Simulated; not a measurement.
# Cl3HSeSn: a spread of methods and bases

Aim: run Cl3HSeSn under a spread of inputs, and see what each costs and gives.

Computed with an electronic-structure code, Gaussian basis. Level: the settings change from run to run.

## 1. The geometry

An earlier PBE0-D4 in a triple-zeta def2 set relaxation fixed the geometry. Sn takes a core potential in def2 sets; no spin-orbit term is included.

SMILES `[Cl][Sn]([Cl])([Cl])[SeH]`, 6 atoms, charge 0, spin multiplicity 1.

Atoms are counted from 1 here; the program's logs count them from 0.

Bond lengths: Cl1–Sn2 2.303 Å, Sn2–Cl3 2.300 Å, Sn2–Cl4 2.303 Å, Sn2–Se5 2.493 Å, Se5–H6 1.471 Å. Angles: Cl1–Sn2–Cl3 108.3°, Cl1–Sn2–Cl4 105.9°, Cl1–Sn2–Se5 112.9°, Cl3–Sn2–Cl4 108.3°, Cl3–Sn2–Se5 108.4°, Cl4–Sn2–Se5 112.9°, Sn2–Se5–H6 89.8°.

As a file:

```xyz
6
Cl3HSeSn
Cl   -1.1401   -1.4873    1.4965
Sn    0.2595   -0.4101    0.0179
Cl    2.4221   -1.0441    0.4757
Cl   -0.3000   -1.2038   -2.0708
Se    0.1163    2.0731    0.1829
H    -1.3156    2.0081   -0.1484
```

## 2. revPBE0/def2-mTZVP

Set apart from the defaults: charge +1, multiplicity 2, atoms shaken by 0.03 Å, D4 dispersion, high accuracy, the search for lower states set to full.

Input file in.yaml:

```yaml
crystal:
  periodic: [false, false, false]
  atoms:
    - {symbol: Cl, position_ang: [-1.135924, -1.502164, 1.562457]}
    - {symbol: Sn, position_ang: [0.281720, -0.396135, 0.028186]}
    - {symbol: Cl, position_ang: [2.449259, -1.053599, 0.507270]}
    - {symbol: Cl, position_ang: [-0.307549, -1.164354, -2.087102]}
    - {symbol: Se, position_ang: [0.109148, 2.106461, 0.210400]}
    - {symbol: H, position_ang: [-1.332344, 2.024833, -0.180420]}
basis:
  gaussian: {orbitals: def2-mTZVP}
total_charge: 1
magnetization: {spin_polarized: true, initial_magnetization: 1}
hamiltonian: {xc: {name: revPBE0}, dispersion: d4}
accuracy: high
scf: {lower_state_search: full}
output: {forces: true}
```

Launch:

```console
$ dft run in.yaml --threads 4 --pin off --events-out ev --progress --plain --max-ram 11315MiB
```

Output, cut to the lines that bear on the results:

```text
Functional definition: revPBE0
  name "revPBE0"
  cite "Zhang & Yang, Phys. Rev. Lett. 80, 890 (1998) doi:10.1103/PhysRevLett.80.890"
  cite "Adamo & Barone, J. Chem. Phys. 110, 6158 (1999) doi:10.1063/1.478522"
  cite "Perdew, Burke & Ernzerhof, Phys. Rev. Lett. 77, 3865 (1996) doi:10.1103/PhysRevLett.77.3865"
[...]
2631 factors; integrals over basis functions are off by at most 1.1e-8 eV
[...]
mean field -108751.18080910 eV, -3996.5321805365 hartree, gradient 7.3e-8 eV, S^2 0.754955; 12 other end points of the search recorded, 0 dependent functions left out
[...]
reference -108751.18081285 eV, -3996.5321806744 hartree; 54, 53 occupied and 87, 88 virtual orbitals, 2631 factors
Total energy: -108751.76541606 eV, -3996.5536644459 hartree
Atom 0 at    -1.135924    -1.502164     1.562457 Å, force     0.476931     0.833425    -0.553498 eV/Å
Atom 1 at     0.281720    -0.396135     0.028186 Å, force     0.106172    -3.167535     0.118701 eV/Å
Atom 2 at     2.449259    -1.053599     0.507270 Å, force    -0.430937     0.448833    -0.093905 eV/Å
Atom 3 at    -0.307549    -1.164354    -2.087102 Å, force     0.090290     0.555871     0.451938 eV/Å
Atom 4 at     0.109148     2.106461     0.210400 Å, force    -0.337793     1.216695     0.042977 eV/Å
Atom 5 at    -1.332344     2.024833    -0.180420 Å, force     0.095337     0.112713     0.033787 eV/Å
Dipole moment:    -0.301374     1.367205     0.008277 e Å
```

Run time: 41 s. Hardware: 4 threads of Arm Neoverse V2, shared host; peak memory 1.3 GiB.

Largest force 3.172 eV/Å, ⟨S²⟩ 0.755.

## 3. wB97X/def2-SVP

Options: multiplicity 3, relativity set to scalar.

Input file in.yaml:

```yaml
crystal:
  periodic: [false, false, false]
  atoms:
    - {symbol: Cl, position_ang: [-1.140132, -1.487330, 1.496502]}
    - {symbol: Sn, position_ang: [0.259529, -0.410074, 0.017927]}
    - {symbol: Cl, position_ang: [2.422076, -1.044061, 0.475662]}
    - {symbol: Cl, position_ang: [-0.300029, -1.203775, -2.070773]}
    - {symbol: Se, position_ang: [0.116280, 2.073141, 0.182924]}
    - {symbol: H, position_ang: [-1.315625, 2.008100, -0.148441]}
basis:
  gaussian: {orbitals: def2-SVP}
magnetization: {spin_polarized: true, initial_magnetization: 2}
hamiltonian: {xc: {name: wB97X}, pseudopotentials: {relativity: scalar}}
output: {forces: true}
```

Launched as before.

Output, cut to the lines that bear on the results:

```text
Functional definition: wB97X
  name "wB97X"
  cite "Chai & Head-Gordon, J. Chem. Phys. 128, 084106 (2008) doi:10.1063/1.2834918"
  cite "Becke, J. Chem. Phys. 107, 8554 (1997) doi:10.1063/1.475007"
[...]
  # The coefficients of nought are those of the uniform gas.
[...]
      + exact_x_lr(omega)
[...]
      + integral(e_c_pw_opposite_spin*poly(b97_u_opposite, 1, cos1, cos2, cos3, cos4))
1176 factors; integrals over basis functions are off by at most 1.2e-3 eV
250 factors; integrals over basis functions are off by at most 8.8e-6 eV
[...]
mean field -109446.73645729 eV, -4022.0933791428 hartree, gradient 3.0e-5 eV, S^2 2.010421; 2 other end points of the search recorded, 0 dependent functions left out
[...]
reference -109446.73642904 eV, -4022.0933781047 hartree; 55, 53 occupied and 62, 64 virtual orbitals, 1176 factors
Total energy: -109446.73642904 eV, -4022.0933781047 hartree
Relativity: scalar
Atom 0 at    -1.140132    -1.487330     1.496502 Å, force    -1.138018    -0.884561     1.320463 eV/Å
Atom 1 at     0.259529    -0.410074     0.017927 Å, force     0.072570    -3.069699    -0.229526 eV/Å
Atom 2 at     2.422076    -1.044061     0.475662 Å, force     1.644797    -0.420192     0.353638 eV/Å
Atom 3 at    -0.300029    -1.203775    -2.070773 Å, force    -0.402503    -0.635668    -1.803504 eV/Å
Atom 4 at     0.116280     2.073141     0.182924 Å, force    -0.257260     5.073565     0.345531 eV/Å
Atom 5 at    -1.315625     2.008100    -0.148441 Å, force     0.080414    -0.063445     0.013399 eV/Å
Dipole moment:    -0.238721     1.369767     0.054358 e Å
```

It took 12 s on 4 threads of Arm Neoverse V2, shared host; peak memory 0.71 GiB.

Largest force 5.092 eV/Å, dipole 6.68 D, ⟨S²⟩ 2.010.

## 4. PBE-QIDH/x2c-TZVPPall

Set apart from the defaults: finite nuclei, high accuracy.

Edit in.yaml of step 3 so:

```diff
@@ -10,5 +10,5 @@
 basis:
-  gaussian: {orbitals: def2-SVP}
-magnetization: {spin_polarized: true, initial_magnetization: 2}
-hamiltonian: {xc: {name: wB97X}, pseudopotentials: {relativity: scalar}}
+  gaussian: {orbitals: x2c-TZVPPall, nuclear_model: gaussian}
+hamiltonian: {xc: {name: PBE-QIDH}}
+accuracy: high
 output: {forces: true}
```

Launched as before.

Output, cut to the lines that bear on the results:

```text
Functional definition: PBE-QIDH
  name "PBE-QIDH"
  cite "Brémond, Sancho-García, Pérez-Jiménez & Adamo, J. Chem. Phys. 141, 031101 (2014) doi:10.1063/1.4890314"
  cite "Perdew, Burke & Ernzerhof, Phys. Rev. Lett. 77, 3865 (1996) doi:10.1103/PhysRevLett.77.3865"
[...]
3885 factors; integrals over basis functions are off by at most 5.2e-8 eV
[...]
mean field -271822.71413302 eV, -9989.3004963354 hartree, gradient 1.4e-8 eV, S^2 0.000000; 0 other end points of the search recorded, 0 dependent functions left out
42 core orbitals not correlated: weight in the atoms' cores, before any rotation towards them, 1.000 or more for the frozen orbitals, at most 0.000 for the correlated occupied ones
reference -271822.71413407 eV, -9989.3004963740 hartree; 26, 26 occupied and 180, 180 virtual orbitals, 3885 factors
second order -35.70056469 eV of doubles, -0.00000000 eV of singles
[...]
Total energy: -271834.61432230 eV, -9989.7378202253 hartree
Relativity: scalar
Atom 0 at    -1.140132    -1.487330     1.496502 Å, force     0.168488     0.124188    -0.174907 eV/Å
Atom 1 at     0.259529    -0.410074     0.017927 Å, force    -0.021362     0.032537    -0.002345 eV/Å
Atom 2 at     2.422076    -1.044061     0.475662 Å, force    -0.251537     0.073640    -0.053246 eV/Å
Atom 3 at    -0.300029    -1.203775    -2.070773 Å, force     0.068774     0.090691     0.247957 eV/Å
Atom 4 at     0.116280     2.073141     0.182924 Å, force    -0.258103    -0.312611    -0.083480 eV/Å
Atom 5 at    -1.315625     2.008100    -0.148441 Å, force     0.293739    -0.008446     0.066021 eV/Å
Dipole moment:    -0.141358     0.417972     0.001069 e Å
```

It took 64 s on 4 threads of Arm Neoverse V2, shared host; peak memory 2 GiB.

Largest force 0.414 eV/Å, dipole 2.12 D.

## 5. wB97X-V/def2-mTZVP

Options: unrestricted orbitals, a grid of angular degree 11.

Edit in.yaml of step 4 so:

```diff
@@ -10,5 +10,4 @@
 basis:
-  gaussian: {orbitals: x2c-TZVPPall, nuclear_model: gaussian}
-hamiltonian: {xc: {name: PBE-QIDH}}
-accuracy: high
-output: {forces: true}
+  gaussian: {orbitals: def2-mTZVP, final_grid: {core_spheres: 5, valence_spheres: 4, degree: 11}}
+magnetization: {spin_polarized: true, initial_magnetization: 0}
+hamiltonian: {xc: {name: wB97X-V}}
```

Launched as before.

Output, cut to the lines that bear on the results:

```text
Functional definition: wB97X-V
  name "wB97X-V"
  cite "Mardirossian & Head-Gordon, Phys. Chem. Chem. Phys. 16, 9904 (2014) doi:10.1039/C3CP54374A"
  cite "Becke, J. Chem. Phys. 107, 8554 (1997) doi:10.1063/1.475007"
  cite "Vydrov & Van Voorhis, J. Chem. Phys. 133, 244103 (2010) doi:10.1063/1.3521275"
[...]
      + integral(e_c_pw_opposite_spin*poly(b97_u_opposite, cos0, cos1)) + vv10(b, c)
1348 factors; integrals over basis functions are off by at most 4.8e-4 eV
340 factors; integrals over basis functions are off by at most 4.1e-6 eV
[...]
mean field -108758.40309974 eV, -3996.7975948222 hartree, gradient 1.5e-5 eV, S^2 0.000000; 0 other end points of the search recorded, 0 dependent functions left out
reference -108758.40309771 eV, -3996.7975947475 hartree; 54, 54 occupied and 87, 87 virtual orbitals, 1348 factors
Total energy: -108758.40309771 eV, -3996.7975947475 hartree
```

Wall time 4.6 s (4 threads of Arm Neoverse V2, shared host); peak memory 0.73 GiB.

⟨S²⟩ 0.000.

## 6. SPW92/def2-TZVPD

Options: charge -1, multiplicity 2, atoms shaken by 0.15 Å, high accuracy.

Input file in.yaml:

```yaml
crystal:
  periodic: [false, false, false]
  atoms:
    - {symbol: Cl, position_ang: [-1.457085, -1.300357, 1.277927]}
    - {symbol: Sn, position_ang: [0.212191, -0.379387, -0.074290]}
    - {symbol: Cl, position_ang: [2.249984, -0.930809, 0.601359]}
    - {symbol: Cl, position_ang: [-0.290205, -1.211054, -2.061368]}
    - {symbol: Se, position_ang: [0.327556, 2.340458, 0.173615]}
    - {symbol: H, position_ang: [-1.322740, 1.941850, -0.005264]}
basis:
  gaussian: {orbitals: def2-TZVPD}
total_charge: -1
magnetization: {spin_polarized: true, initial_magnetization: 1}
hamiltonian: {xc: {name: SPW92}}
accuracy: high
output: {forces: true}
```

Launched as before.

Output, cut to the lines that bear on the results:

```text
Functional definition: SPW92
  name "SPW92"
  cite "Dirac, Proc. Camb. Phil. Soc. 26, 376 (1930) doi:10.1017/S0305004100016108"
  cite "Slater, Phys. Rev. 81, 385 (1951) doi:10.1103/PhysRev.81.385"
  cite "Perdew & Wang, Phys. Rev. B 45, 13244 (1992) doi:10.1103/PhysRevB.45.13244"
[...]
4097 factors; integrals over basis functions are off by at most 6.8e-9 eV
[...]
mean field -108548.99063368 eV, -3989.1018286391 hartree, gradient 4.6e-8 eV, S^2 0.750447; 1 other end points of the search recorded, 0 dependent functions left out
[...]
reference -108548.99063757 eV, -3989.1018287823 hartree; 55, 54 occupied and 205, 206 virtual orbitals, 4097 factors
Total energy: -108548.99063757 eV, -3989.1018287823 hartree
Atom 0 at    -1.457085    -1.300357     1.277927 Å, force    -1.035645    -0.776583     0.953628 eV/Å
Atom 1 at     0.212191    -0.379387    -0.074290 Å, force    -1.205639     3.002380     1.334079 eV/Å
Atom 2 at     2.249984    -0.930809     0.601359 Å, force     3.051746    -1.156664     0.930556 eV/Å
Atom 3 at    -0.290205    -1.211054    -2.061368 Å, force    -0.627645    -1.499275    -3.199062 eV/Å
Atom 4 at     0.327556     2.340458     0.173615 Å, force    -2.740784    -0.458189    -0.324363 eV/Å
Atom 5 at    -1.322740     1.941850    -0.005264 Å, force     2.557967     0.888332     0.305162 eV/Å
Dipole moment:     0.111160     0.004514    -0.110378 e Å
```

Run time: 17 s. Hardware: 4 threads of Arm Neoverse V2, shared host; peak memory 1.8 GiB.

Largest force 3.588 eV/Å, ⟨S²⟩ 0.750.

## 7. SVWN5/def2-TZVP

This run has charge -1, multiplicity 2, high accuracy.

Input file in.yaml:

```yaml
crystal:
  periodic: [false, false, false]
  atoms:
    - {symbol: Cl, position_ang: [-1.140132, -1.487330, 1.496502]}
    - {symbol: Sn, position_ang: [0.259529, -0.410074, 0.017927]}
    - {symbol: Cl, position_ang: [2.422076, -1.044061, 0.475662]}
    - {symbol: Cl, position_ang: [-0.300029, -1.203775, -2.070773]}
    - {symbol: Se, position_ang: [0.116280, 2.073141, 0.182924]}
    - {symbol: H, position_ang: [-1.315625, 2.008100, -0.148441]}
basis:
  gaussian: {orbitals: def2-TZVP}
total_charge: -1
magnetization: {spin_polarized: true, initial_magnetization: 1}
hamiltonian: {xc: {name: SVWN5}}
accuracy: high
output: {forces: true}
```

Same command.

Output, cut to the lines that bear on the results:

```text
Functional definition: SVWN5
  name "SVWN5"
  cite "Dirac, Proc. Camb. Phil. Soc. 26, 376 (1930) doi:10.1017/S0305004100016108"
  cite "Slater, Phys. Rev. 81, 385 (1951) doi:10.1103/PhysRev.81.385"
  cite "Vosko, Wilk & Nusair, Can. J. Phys. 58, 1200 (1980) doi:10.1139/p80-159"
[...]
3544 factors; integrals over basis functions are off by at most 2.3e-8 eV
[...]
mean field -108550.46612311 eV, -3989.1560518756 hartree, gradient 4.8e-8 eV, S^2 0.750357; 1 other end points of the search recorded, 0 dependent functions left out
[...]
reference -108550.46612685 eV, -3989.1560520130 hartree; 55, 54 occupied and 160, 161 virtual orbitals, 3544 factors
Total energy: -108550.46612685 eV, -3989.1560520130 hartree
Atom 0 at    -1.140132    -1.487330     1.496502 Å, force    -1.357036    -1.084485     1.447089 eV/Å
Atom 1 at     0.259529    -0.410074     0.017927 Å, force    -0.126637     0.287694    -0.006561 eV/Å
Atom 2 at     2.422076    -1.044061     0.475662 Å, force     2.031910    -0.557142     0.432783 eV/Å
Atom 3 at    -0.300029    -1.203775    -2.070773 Å, force    -0.534657    -0.807398    -2.042911 eV/Å
Atom 4 at     0.116280     2.073141     0.182924 Å, force     0.079158     2.241712     0.197195 eV/Å
Atom 5 at    -1.315625     2.008100    -0.148441 Å, force    -0.092737    -0.080380    -0.027595 eV/Å
Dipole moment:    -0.091318     0.345059     0.006780 e Å
```

Wall time 11 s (4 threads of Arm Neoverse V2, shared host); peak memory 1.1 GiB.

Largest force 2.261 eV/Å, ⟨S²⟩ 0.750.

## 8. PBE0-DH/STO-3G

Set apart from the defaults: a grid of angular degree 11, high accuracy.

Edit in.yaml of step 7 so:

```diff
@@ -10,7 +10,4 @@
 basis:
-  gaussian: {orbitals: def2-TZVP}
-total_charge: -1
-magnetization: {spin_polarized: true, initial_magnetization: 1}
-hamiltonian: {xc: {name: SVWN5}}
+  gaussian: {orbitals: STO-3G, final_grid: {core_spheres: 5, valence_spheres: 4, degree: 11}}
+hamiltonian: {xc: {name: PBE0-DH}}
 accuracy: high
-output: {forces: true}
```

Same command.

Output, cut to the lines that bear on the results:

```text
Functional definition: PBE0-DH
  name "PBE0-DH"
  cite "Brémond & Adamo, J. Chem. Phys. 135, 024106 (2011) doi:10.1063/1.3604569"
  cite "Perdew, Burke & Ernzerhof, Phys. Rev. Lett. 77, 3865 (1996) doi:10.1103/PhysRevLett.77.3865"
[...]
1358 factors; integrals over basis functions are off by at most 3.7e-8 eV
[...]
mean field -264104.90208758 eV, -9705.6761349863 hartree, gradient 1.3e-8 eV, S^2 0.000000; 0 other end points of the search recorded, 0 dependent functions left out
42 core orbitals not correlated: weight in the atoms' cores, before any rotation towards them, 1.000 or more for the frozen orbitals, at most 0.000 for the correlated occupied ones
reference -264104.90208829 eV, -9705.6761350126 hartree; 26, 26 occupied and 5, 5 virtual orbitals, 1358 factors
second order -2.05783769 eV of doubles, -0.00000000 eV of singles
Total energy: -264105.15931801 eV, -9705.6855880301 hartree
```

Wall time 1.1 s (4 threads of Arm Neoverse V2, shared host); peak memory 0.28 GiB.

## 9. rPW86-PBE/STO-3G

Set apart from the defaults: D3(BJ) dispersion.

Edit in.yaml of step 8 so:

```diff
@@ -10,4 +10,3 @@
 basis:
-  gaussian: {orbitals: STO-3G, final_grid: {core_spheres: 5, valence_spheres: 4, degree: 11}}
-hamiltonian: {xc: {name: PBE0-DH}}
-accuracy: high
+  gaussian: {orbitals: STO-3G}
+hamiltonian: {xc: {name: rPW86-PBE}, dispersion: d3bj}
```

Same command.

Output:

```text
Functional definition: rPW86-PBE
  name "rPW86-PBE"
  cite "Murray, Lee & Langreth, J. Chem. Theory Comput. 5, 2754 (2009) doi:10.1021/ct900365q"
  cite "Perdew, Burke & Ernzerhof, Phys. Rev. Lett. 77, 3865 (1996) doi:10.1103/PhysRevLett.77.3865"
  parent pbe
  exchange = rpw86_x
  correlation = pbe_c
841 factors; integrals over basis functions are off by at most 2.2e-5 eV
mean field evaluation 1: about -264205.4689 eV, gradient 2.5e1 eV
mean field evaluation 2: about -264204.0301 eV, gradient 3.2e1 eV
mean field evaluation 4: about -264209.2873 eV, gradient 6.2e-1 eV
mean field evaluation 8: about -264209.2768 eV, gradient 8.3e-3 eV
mean field -264209.27677785 eV, -9709.5118341059 hartree, gradient 5.1e-5 eV, S^2 0.000000; 0 other end points of the search recorded, 0 dependent functions left out
reference -264209.27684909 eV, -9709.5118367240 hartree; 68, 68 occupied and 5, 5 virtual orbitals, 841 factors
Total energy: -264209.54494028 eV, -9709.5216888934 hartree
```

Wall time 1.5 s (4 threads of Arm Neoverse V2, shared host).

## 10. All runs side by side

| level | charge | multiplicity | geometry | functions | energy (eV) | time |
| --- | --- | --- | --- | --- | --- | --- |
| revPBE0/def2-mTZVP | 1 | 2 | shaken | 141 | -108751.765 | 41 s |
| wB97X/def2-SVP | 0 | 3 | relaxed | 117 | -109446.736 | 12 s |
| PBE-QIDH/x2c-TZVPPall | 0 | 1 | relaxed | 248 | -271834.614 | 64 s |
| wB97X-V/def2-mTZVP | 0 | 1 | relaxed | 141 | -108758.403 | 4.6 s |
| SPW92/def2-TZVPD | -1 | 2 | shaken | 260 | -108548.991 | 17 s |
| SVWN5/def2-TZVP | -1 | 2 | relaxed | 215 | -108550.466 | 11 s |
| PBE0-DH/STO-3G | 0 | 1 | relaxed | 73 | -264105.159 | 1.1 s |
| rPW86-PBE/STO-3G | 0 | 1 | relaxed | 73 | -264209.545 | 1.5 s |

## 11. Results

| quantity | value |
| --- | --- |
| runs | 8 |
| quickest | PBE0-DH/STO-3G, 1.1 s |
| slowest | PBE-QIDH/x2c-TZVPPall, 64 s |
| spread of total energies, same state and geometry | 163076.2 eV |

**Reading.** Run time spans a factor of 58, from PBE0-DH/STO-3G to PBE-QIDH/x2c-TZVPPall. The jobs differ in tasks and options as well as level. The totals spread over 163076 eV; they can't be compared across methods or bases. Some of these runs are scalar-relativistic and others not, which shifts the totals of all-electron atoms past neon by several eV an atom and more; core potentials, where a basis has them, take the core out of the total altogether. At the PBE0-D4/def2-TZVP geometry and in the same state, the sound runs without point charges leave forces up to 0.41 eV/Å (PBE-QIDH/x2c-TZVPPall).
